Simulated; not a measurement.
**Sr2ZnBi2: energies, forces and stress near the listed structure**

How do energy, forces, pressure and gap of Sr2ZnBi2 change under swapped elements, distortions that keep the symmetry, other functionals? Each case is one self-consistent run.

Computed with an electronic-structure code (DFT PBEsol, scalar-relativistic, plane waves, PAW, unless a step's input says otherwise).

1 further run of the same task is left out (set aside as unsound or not needed).

## Step 1: The starting structure

Symmetry: P-6m2, No. 187, hexagonal system. Conventional cell: a = 4.837 Å, b = 4.837 Å, c = 8.837 Å, α = 90.00°, β = 90.00°, γ = 120.00°. Sr (site symmetry 3m) is surrounded by 6 Bi at 3.38 to 3.76 Å and 3 Zn at 3.76 Å and 1 Sr at 3.82 Å. Around Zn (site symmetry -6m2) lie 3 Bi at 2.79 Å. Around Bi (site symmetry -6m2) lie 6 Sr at 3.38 Å. Around Bi (site symmetry -6m2) lie 3 Zn at 2.79 Å.

Coordinates:

```
Sr Zn Bi
1.0
     4.83666    0.00000    0.00000
    -2.41833    4.18867    0.00000
     0.00000    0.00000    8.83719
Sr Zn Bi
2 1 2
Direct
  0.33333 0.66667 0.71586
  0.33333 0.66667 0.28414
  0.00000 0.00000 0.00000
  0.00000 0.00000 0.50000
  0.66667 0.33333 0.00000
```

The structure comes from the Materials Project (structure only).

## Step 2: Another functional, on a distorted cell: LDA

The change: strain xx, yy, zz, yz, xz, xy = +3.5, +3.5, +3.5, +0.0, +0.0, +0.0 %.

input.yaml

```yaml
crystal:
  lattice:
    - [5.0040112565, 0.0, 0.0]
    - [-2.5020056283, 4.3336008689, 0.0]
    - [0.0, 0.0, 9.1429598778]
  atoms:
    - { symbol: Sr, position: [0.3333333333, 0.6666666667, 0.715859] }
    - { symbol: Sr, position: [0.3333333333, 0.6666666667, 0.284141] }
    - { symbol: Zn, position: [0.0, 0.0, 0.0] }
    - { symbol: Bi, position: [0.0, 0.0, 0.5] }
    - { symbol: Bi, position: [0.6666666667, 0.3333333333, 0.0] }
basis:
  ecutwfc: 420
kpoints:
  mp_grid: { grid: [9, 9, 4] }
hamiltonian:
  xc: lda
scf:
  occupations: { method: gaussian, width: 0.1 }
output:
  forces: true
  stress: true
  eigenvalues: true
```

The run is started by

```console
> dft run input.yaml --threads 1 --pin off --max-ram 1331MiB --backend cpu --events-out ev --progress --plain --runs-dir out
```

The log of the run:

```text
Warning: RAYON_NUM_THREADS=1 ignored (pool sized by the plan → 1); use --threads N
Engine: dft, x86_64-unknown-linux-gnu
Pseudopotentials: kind: paw
Pseudopotential: Sr, paw, valence charge 10, recommended cutoff 420 eV (normal), Sr.paw
Pseudopotential: Zn, paw, valence charge 12, recommended cutoff 420 eV (normal), Zn.paw
Pseudopotential: Bi, paw, valence charge 15, recommended cutoff 420 eV (normal), Bi.paw
Functional definition: SPW92
  exchange = slater_x
  correlation = pw_c
Crystal: 5 atoms, lattice volume = 198.269 Å³
Basis set: ecut = 420 eV, 3889 PW (Γ)
Bands: 38, of which v1, the nominal top of the filled ones, is band 31 counted from 1 (30 counted from 0)
Symmetry: 12 space group operations
Space group: P-6m2 (ITA 187), of the structure as read, at distance tolerance 5.8e-5 Å
k-points: 36 of 324 (time reversal used)
Non-local potential: Sr, projectors of the file, l = 0: 3, l = 1: 2, l = 2: 2
Non-local potential: Zn, projectors of the file, l = 0: 2, l = 1: 2, l = 2: 3, l = 3: 1
Non-local potential: Bi, projectors of the file, l = 0: 2, l = 1: 2, l = 2: 2, l = 3: 2
PAW form: soft (Blöchl's): semilocal exchange-correlation on the pseudo side does not see the compensation charge
PAW frozen core: Sr, regenerated for the run's functional, and the local potential with it (the file was generated under x = pbe(κ = 0.804, μ = 0.2195149727645171), c = pbe(β = 0.06672455060314922))
PAW frozen core: Zn, regenerated for the run's functional, and the local potential with it (the file was generated under x = pbe(κ = 0.804, μ = 0.2195149727645171), c = pbe(β = 0.06672455060314922))
PAW frozen core: Bi, regenerated for the run's functional, and the local potential with it (the file was generated under x = pbe(κ = 0.804, μ = 0.2195149727645171), c = pbe(β = 0.06672455060314922))
PAW one-centre angular grid: Sr, 110 points (default); XC on 64 Gauss nodes
PAW one-centre angular grid: Zn, 590 points (default); XC on 64 Gauss nodes
PAW one-centre angular grid: Bi, 590 points (default); XC on 64 Gauss nodes
Initial density: superposition of atomic densities (neutral atoms: chi_scale 0, normalization atom), corrected by the library's trained network
Initial wavefunctions: pseudopotential atomic-orbital guess
Functional: x = slater, c = lda
SCF iter   1: F=—  HF=-34308.994652 eV  |F-HF|=—  |Δ(HF+E_count)|=         —  Δρ=4.13e-3  dr2=1.24e-1  ethr=1.77e-3  ⟨swp⟩=10.6  Hψ=7693  notcnv=0
preconditioner: auto → LDOS  [metal: Δε(μ)=0.015 eV  Ē_g=7.565 eV  σ=0.100 eV  W_gap=0.08  n_scr=36 (ndim 8)  ℏωp=13.4 eV  f_vac=0.013  D(μ)=2.85/eV (n_scr^D=22)  β→1.0]
SCF iter   2: F=—  HF=-34308.984774 eV  |F-HF|=—  |Δ(HF+E_count)|=   9.88e-3  Δρ=1.90e-3  dr2=9.38e-3  ethr=1.99e-4  ⟨swp⟩=2.1  Hψ=2018  notcnv=0
SCF iter   3: F=—  HF=-34308.984682 eV  |F-HF|=—  |Δ(HF+E_count)|=   9.25e-5  Δρ=2.02e-3  dr2=5.45e-3  ethr=1.51e-5  ⟨swp⟩=2.2  Hψ=2443  notcnv=0
SCF iter   4: F=—  HF=-34308.982257 eV  |F-HF|=—  |Δ(HF+E_count)|=   2.42e-3  Δρ=4.14e-4  dr2=3.61e-4  ethr=8.79e-6  ⟨swp⟩=2.0  Hψ=1871  notcnv=0
SCF iter   5: F=—  HF=-34308.982147 eV  |F-HF|=—  |Δ(HF+E_count)|=   1.10e-4  Δρ=1.06e-4  dr2=1.89e-5  ethr=5.82e-7  ⟨swp⟩=2.6  Hψ=2303  notcnv=0
SCF iter   6: F=—  HF=-34308.982153 eV  |F-HF|=—  |Δ(HF+E_count)|=   6.25e-6  Δρ=1.91e-5  dr2=1.28e-6  ethr=3.04e-8  ⟨swp⟩=2.0  Hψ=1790  notcnv=0
SCF iter   7: F=-34308.982153 eV  HF=-34308.982153 eV  |F-HF|=6.08e-9  |Δ(HF+E_count)|=   4.38e-8  Δρ=3.87e-6  dr2=2.81e-8  ethr=1.61e-10  ⟨swp⟩=11.2  Hψ=7925  notcnv=0
SCF 1 converged in 7 iterations: F = -34308.982153 eV  dr2 = 2.81e-8
SCF converged after 7 iterations
Free energy (F): -34308.982153 eV
Harris-Foulkes:  -34308.982153 eV  (|F-HF|=6.08e-9)
Internal energy: -34308.964646 eV  (E = F + TS)
E sigma→0 (E₀):  -34308.973399 eV
Entropy (-TS):   -0.017508 eV (-3.502 meV/atom)
Fermi energy:    6.101731 eV
--- Per-component energies (eV) ---
  E_band       = -546.413738
  E_kinetic    = 1221.982467
  E_local      = -7226.859439  (includes V_loc(G=0)·N_el)
  E_nonlocal   = 2150.883703
  E_hartree    = 2514.373179
  E_xc         = -773.283702
  E_vxc        = -658.378725  (∫ρ·V_xc dr)
  E_paw        = -27656.396719  (= ΣΔE_a)
  E_vpaw       = -1062.785379  (= ΣTr[D̂ρ^β])
  E_aug_tail   = -0.001406  (compensation charges beyond the density's cutoff)
  E_ewald      = -4541.798371
  E_core_change = 2.135643  (= ΣΔE_core)
  E_smearing   = -0.017508  (= −TS)
  E_closure    = -0.000000  (closes the sum)
  Σ components = -34308.982153   (vs F -34308.982153, Δ=0.00e0)
--- Forces (eV/Å), atoms counted from 1 ---
  atom   1  Sr     0.00000000    -0.00000000    -0.09184648
  atom   2  Sr     0.00000000    -0.00000000     0.09184648
  atom   3  Zn     0.00000000     0.00000000     0.00000000
  atom   4  Bi    -0.00000000    -0.00000000     0.00000000
  atom   5  Bi     0.00000000    -0.00000000     0.00000000
  max |Σ_I F_I| component: 2.02e-17 eV/Å
--- Stress (GPa, compression-positive) ---
       -5.630939       0.000000       0.000000
        0.000000      -5.630939       0.000000
        0.000000       0.000000      -3.794681
  P = ⅓ Tr σ = -5.0189 GPa (-50.189 kbar)
--- Band table (eV; the first three rows and the last of 36) ---
  k-point 0: bands = ["-29.6412", "-29.6344", "-16.2359", "-16.2359", "-16.1348", "-16.1348", "-16.1125", "-15.0483", "-15.0483", "-15.0313", "-15.0313", "-15.0312", "-11.7345", "-11.6216", "-11.6216", "-11.6079", "-11.6079", "-11.6026", "-4.8441", "-3.3723", "-1.3649", "-1.3649", "-1.2775", "-1.2775", "-1.2254", "3.1639", "4.1620", "5.1504", "5.1504", "5.9273", "6.3427", "6.3427", "7.4074", "7.9270", "8.1137", "8.1137", "8.9852", "8.9852"]
  k-point 1: bands = ["-29.6411", "-29.6345", "-16.2359", "-16.2359", "-16.1348", "-16.1348", "-16.1125", "-15.0483", "-15.0483", "-15.0313", "-15.0313", "-15.0312", "-11.7292", "-11.6212", "-11.6212", "-11.6083", "-11.6083", "-11.6082", "-4.8393", "-3.3805", "-1.3649", "-1.3649", "-1.2775", "-1.2775", "-1.2276", "3.3415", "4.0900", "5.1826", "5.1826", "5.4222", "6.2552", "6.2552", "8.0278", "8.1868", "8.1868", "8.1912", "9.1504", "9.1504"]
  k-point 2: bands = ["-29.6411", "-29.6346", "-16.2359", "-16.2359", "-16.1348", "-16.1348", "-16.1125", "-15.0483", "-15.0483", "-15.0313", "-15.0313", "-15.0312", "-11.7234", "-11.6208", "-11.6208", "-11.6143", "-11.6087", "-11.6087", "-4.8345", "-3.3888", "-1.3649", "-1.3649", "-1.2775", "-1.2775", "-1.2297", "3.7241", "3.8150", "5.0656", "5.2188", "5.2188", "6.1679", "6.1679", "8.2666", "8.2910", "8.2910", "9.0291", "9.0684", "9.0684"]
  k-point 35: bands = ["-29.6399", "-29.6336", "-16.2351", "-16.2345", "-16.1357", "-16.1357", "-16.1095", "-15.0505", "-15.0480", "-15.0293", "-15.0290", "-15.0278", "-11.7066", "-11.6549", "-11.6460", "-11.6354", "-11.6274", "-11.6025", "-4.4361", "-3.1698", "-1.3129", "-1.2967", "-1.2948", "-1.2807", "-1.1757", "1.2832", "3.0637", "4.6991", "4.7874", "5.1054", "5.5317", "6.6593", "8.6901", "8.9966", "9.0532", "9.4230", "9.5039", "9.6588"]
```

It took 50 s on 1 thread of an x86-64 CPU, shared host; peak memory 0.52 GiB.

## Step 3: A change within the space group

What differs from the listed cell: strain xx, yy, zz, yz, xz, xy = +5.4, +5.4, +3.9, +0.0, +0.0, +0.0 %; atoms moved by 0.03 Å root mean square, at most 0.05 Å.

input.yaml

```yaml
crystal:
  lattice:
    - [5.0956660151, 0.0, 0.0]
    - [-2.5478330076, 4.4129762183, 0.0]
    - [0.0, 0.0, 9.1778667902]
  atoms:
    - { symbol: Sr, position: [0.3333333333, 0.6666666667, 0.7104914399] }
    - { symbol: Sr, position: [0.3333333333, 0.6666666667, 0.2895085601] }
    - { symbol: Zn, position: [0.0, 0.0, 0.0] }
    - { symbol: Bi, position: [0.0, 0.0, 0.5] }
    - { symbol: Bi, position: [0.6666666667, 0.3333333333, 0.0] }
basis:
  ecutwfc: 420
kpoints:
  mp_grid: { grid: [9, 9, 4] }
hamiltonian:
  xc: pbesol
scf:
  occupations: { method: gaussian, width: 0.1 }
output:
  forces: true
  stress: true
  eigenvalues: true
```

The run is started by

```console
> dft run input.yaml --threads 1 --pin off --max-ram 1331MiB --backend cpu --events-out ev --progress --plain --runs-dir out
```

The log of the run:

```text
Warning: RAYON_NUM_THREADS=1 ignored (pool sized by the plan → 1); use --threads N
[... 5 set-up lines as earlier in the session ...]
Functional definition: PBEsol
  exchange = pbesol_x
  correlation = pbesol_c
Crystal: 5 atoms, lattice volume = 206.383 Å³
Basis set: ecut = 420 eV, 4093 PW (Γ), exchange–correlation on 72×72×128 points (8 copies of the dense FFT grid, shifted against one another)
Bands: 38, of which v1, the nominal top of the filled ones, is band 31 counted from 1 (30 counted from 0)
[... 1 set-up line as earlier in the session ...]
Space group: P-6m2 (ITA 187), of the structure as read, at distance tolerance 5.9e-5 Å
k-points: 36 of 324 (time reversal used)
[... 12 set-up lines as earlier in the session ...]
Functional: x = pbesol(κ = 0.804, μ = 0.12345679012345678), c = pbesol(β = 0.046)
SCF iter   1: F=—  HF=-34751.591831 eV  |F-HF|=—  |Δ(HF+E_count)|=         —  Δρ=3.04e-3  dr2=2.01e-1  ethr=1.77e-3  ⟨swp⟩=10.2  Hψ=7233  notcnv=0
preconditioner: auto → LDOS  [metal: Δε(μ)=0.036 eV  Ē_g=7.393 eV  σ=0.100 eV  W_gap=0.20  n_scr=36 (ndim 8)  ℏωp=13.2 eV  f_vac=0.018  D(μ)=2.11/eV (n_scr^D=2)  β→1.0]
SCF iter   2: F=—  HF=-34751.573265 eV  |F-HF|=—  |Δ(HF+E_count)|=   1.86e-2  Δρ=2.26e-3  dr2=3.47e-2  ethr=3.24e-4  ⟨swp⟩=3.1  Hψ=2159  notcnv=0  defer=48
SCF iter   3: F=—  HF=-34751.569884 eV  |F-HF|=—  |Δ(HF+E_count)|=   3.38e-3  Δρ=1.54e-3  dr2=4.66e-3  ethr=5.59e-5  ⟨swp⟩=2.0  Hψ=1742  notcnv=0  defer=48
SCF iter   4: F=—  HF=-34751.568147 eV  |F-HF|=—  |Δ(HF+E_count)|=   1.74e-3  Δρ=2.99e-4  dr2=2.32e-4  ethr=7.52e-6  ⟨swp⟩=2.0  Hψ=1915  notcnv=0  defer=2
SCF iter   5: F=—  HF=-34751.568110 eV  |F-HF|=—  |Δ(HF+E_count)|=   3.72e-5  Δρ=9.31e-5  dr2=3.48e-5  ethr=3.74e-7  ⟨swp⟩=2.0  Hψ=1730  notcnv=0  defer=2
SCF iter   6: F=—  HF=-34751.568111 eV  |F-HF|=—  |Δ(HF+E_count)|=   7.33e-7  Δρ=3.35e-5  dr2=5.74e-6  ethr=5.61e-8  ⟨swp⟩=2.0  Hψ=1667  notcnv=0  defer=2
SCF iter   7: F=—  HF=-34751.568111 eV  |F-HF|=—  |Δ(HF+E_count)|=   2.96e-7  Δρ=7.65e-6  dr2=2.60e-7  ethr=9.26e-9  ⟨swp⟩=2.0  Hψ=1717  notcnv=0  defer=2
SCF iter   8: F=-34751.568111 eV  HF=-34751.568111 eV  |F-HF|=5.14e-9  |Δ(HF+E_count)|=   3.29e-8  Δρ=1.90e-6  dr2=8.36e-9  ethr=1.61e-10  ⟨swp⟩=12.8  Hψ=7245  notcnv=0
SCF 1 converged in 8 iterations: F = -34751.568111 eV  dr2 = 8.36e-9
SCF converged after 8 iterations
Free energy (F): -34751.568111 eV
Harris-Foulkes:  -34751.568111 eV  (|F-HF|=5.14e-9)
Internal energy: -34751.551055 eV  (E = F + TS)
E sigma→0 (E₀):  -34751.559583 eV
Entropy (-TS):   -0.017056 eV (-3.411 meV/atom)
Fermi energy:    5.841556 eV
--- Per-component energies (eV) ---
  E_band       = -558.786984
  E_kinetic    = 1218.172908
  E_local      = -7281.842319  (includes V_loc(G=0)·N_el)
  E_nonlocal   = 2140.935823
  E_hartree    = 2536.625074
  E_xc         = -772.243801
  E_vxc        = -654.485382  (∫ρ·V_xc dr)
  E_paw        = -28099.810114  (= ΣΔE_a)
  E_vpaw       = -1054.821460  (= ΣTr[D̂ρ^β])
  E_aug_tail   = -0.001307  (compensation charges beyond the density's cutoff)
  E_ewald      = -4494.632872
  E_core_change = 1.245554  (= ΣΔE_core)
  E_smearing   = -0.017056  (= −TS)
  E_closure    = -0.000000  (closes the sum)
  Σ components = -34751.568111   (vs F -34751.568111, Δ=0.00e0)
--- Forces (eV/Å), atoms counted from 1 ---
  atom   1  Sr     0.00000000    -0.00000000     0.06452686
  atom   2  Sr     0.00000000     0.00000000    -0.06452686
  atom   3  Zn     0.00000000    -0.00000000    -0.00000000
  atom   4  Bi     0.00000000     0.00000000     0.00000000
  atom   5  Bi    -0.00000000    -0.00000000     0.00000000
  max |Σ_I F_I| component: 5.26e-17 eV/Å
--- Stress (GPa, compression-positive) ---
       -5.314395      -0.000000       0.000000
       -0.000000      -5.314395       0.000000
        0.000000       0.000000      -2.777581
  P = ⅓ Tr σ = -4.4688 GPa (-44.688 kbar)
--- Band table (eV; the first three rows and the last of 36) ---
  k-point 0: bands = ["-29.9459", "-29.9372", "-16.4665", "-16.4665", "-16.3641", "-16.3641", "-16.3390", "-15.2881", "-15.2881", "-15.2723", "-15.2721", "-15.2721", "-12.0412", "-11.9128", "-11.9128", "-11.8968", "-11.8968", "-11.8922", "-4.8503", "-3.4852", "-1.4296", "-1.4296", "-1.3585", "-1.3585", "-1.3139", "3.0965", "3.9031", "4.9674", "4.9674", "5.7619", "6.0431", "6.0431", "7.2388", "7.6273", "7.8990", "7.8990", "8.8157", "8.8157"]
  k-point 1: bands = ["-29.9458", "-29.9373", "-16.4664", "-16.4664", "-16.3641", "-16.3641", "-16.3390", "-15.2881", "-15.2881", "-15.2723", "-15.2721", "-15.2721", "-12.0375", "-11.9125", "-11.9125", "-11.8971", "-11.8971", "-11.8962", "-4.8460", "-3.4925", "-1.4296", "-1.4296", "-1.3586", "-1.3586", "-1.3158", "3.2584", "3.8567", "5.0006", "5.0006", "5.2669", "5.9610", "5.9610", "7.7543", "7.9493", "7.9777", "7.9777", "8.9467", "8.9467"]
  k-point 2: bands = ["-29.9458", "-29.9373", "-16.4664", "-16.4664", "-16.3641", "-16.3641", "-16.3390", "-15.2881", "-15.2881", "-15.2723", "-15.2721", "-15.2721", "-12.0335", "-11.9122", "-11.9122", "-11.9004", "-11.8974", "-11.8974", "-4.8416", "-3.4999", "-1.4296", "-1.4296", "-1.3586", "-1.3586", "-1.3176", "3.5958", "3.6534", "4.8939", "5.0386", "5.0386", "5.8776", "5.8776", "7.9453", "8.0925", "8.0925", "8.7570", "8.8025", "8.8025"]
  k-point 35: bands = ["-29.9449", "-29.9366", "-16.4658", "-16.4653", "-16.3648", "-16.3648", "-16.3367", "-15.2899", "-15.2875", "-15.2704", "-15.2703", "-15.2691", "-12.0201", "-11.9409", "-11.9325", "-11.9187", "-11.9113", "-11.8919", "-4.4855", "-3.3018", "-1.3909", "-1.3732", "-1.3719", "-1.3617", "-1.2662", "1.2532", "2.9905", "4.5134", "4.5707", "4.9580", "5.3685", "6.5120", "8.4802", "8.6577", "8.8072", "9.1216", "9.2732", "9.3486"]
```

Wall time 51 s (1 thread of an x86-64 CPU, shared host).

The SCF converged, but the job hit its time limit in the analysis after it, so its record is incomplete and it isn't used below.

[end of part 1 of 2]
